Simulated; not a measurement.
# GaBN+ (triplet): trial inputs and their diagnosis

2 inputs are run for GaBN+ (triplet) as typed; the log has to tell whether the result can be used and what must change.

Computed with an electronic-structure code, Gaussian basis. Level: the settings change from run to run.

38 further runs of the same task are left out: 7 for a known fault of the program, 12 that didn't finish, 19 set aside as unsound or not needed. Runs told in other sessions of the task aren't counted.

## 1. What is computed

The geometry is a PBE0/def2-TZVP stationary point (not a proven minimum) of the parent state, kept for this charge and spin. No spin-orbit coupling is included. The filled d shell of Ga may be among the frozen orbitals whatever the setting's name suggests.

3 atoms, charge 1, spin multiplicity 3.

Atoms are counted from 1 here; the program's logs count them from 0.

Bond lengths: B1–Ga2 1.914 Å, Ga2–N3 1.805 Å. Angles: B1–Ga2–N3 180.0°.

## 2. Input 1

in.yaml

```yaml
crystal:
  periodic: [false, false, false]
  atoms:
    - {symbol: B, position_ang: [0.000000, 0.000000, 1.877417]}
    - {symbol: Ga, position_ang: [0.000000, 0.000000, -0.036400]}
    - {symbol: N, position_ang: [0.000000, 0.000000, -1.841017]}
basis:
  gaussian: {orbitals: 6-31G}
total_charge: 1
magnetization: {spin_polarized: false, initial_magnetization: 2}
correlation: {method: ccsd_t, frozen_orbitals: {B: 20}}
scf: {omitted_lower_state_checks: [cluster_reference]}
```

Command:

```sh
> dft run in.yaml --threads 1 --pin off --events-out ev --progress --plain --max-ram 2393MiB
```

The program printed:

```text
Functional definition: HF
  name "HF"
  cite "Fock, Z. Phys. 61, 126 (1930) doi:10.1007/BF01340294"
  parent pbe
  exchange = exact_x
  correlation = 0
these checks for a lower state are left out or cut short: cluster_reference
Error: "frozen_orbitals" has no count for Ga
```

Wall time 0.06 s (1 thread of Arm Neoverse V1, shared host).

What is wrong: The run was refused. The frozen-orbital counts are incomplete or too large. Cure: leave frozen_orbitals out, or give each element a count that its core has.

## 3. Input 2

in.yaml

```yaml
crystal:
  periodic: [false, false, false]
  atoms:
    - {symbol: B, position_ang: [0.000000, 0.000000, 1.877417]}
    - {symbol: Ga, position_ang: [0.000000, 0.000000, -0.036400]}
    - {symbol: N, position_ang: [0.000000, 0.000000, -1.841017]}
basis:
  gaussian: {orbitals: def2-SVP}
total_charge: 1
magnetization: {spin_polarized: false, initial_magnetization: 2}
hamiltonian: {xc: pbe0}
correlation: {method: fic_mrcisd_q, electrons: outside_noble_gas, active_space: {window: {electrons: 4, orbitals: 4}}}
scf: {lower_state_search: light}
```

Launched as before.

The program printed:

```text
Error: invalid value for `correlation.active_space`: it starts from restricted Hartree–Fock orbitals; set hamiltonian.xc: hf without magnetization.spin_polarized
```

Run time: 0.03 s. Hardware: 1 thread of Arm Neoverse V1, shared host.

**Diagnosis.** The run was refused. An active space is asked on a functional's orbitals. Cure: start from Hartree-Fock.

## 4. Summary

| input | level | ended | cause | time |
| --- | --- | --- | --- | --- |
| 1 | CCSD(T) on ROHF/6-31G | refused | the frozen-orbital counts are incomplete or too large | 0.06 s |
| 2 | MRCISD+Q(4,4)/def2-SVP | refused | an active space is asked on a functional's orbitals | 0.03 s |

2 refused.
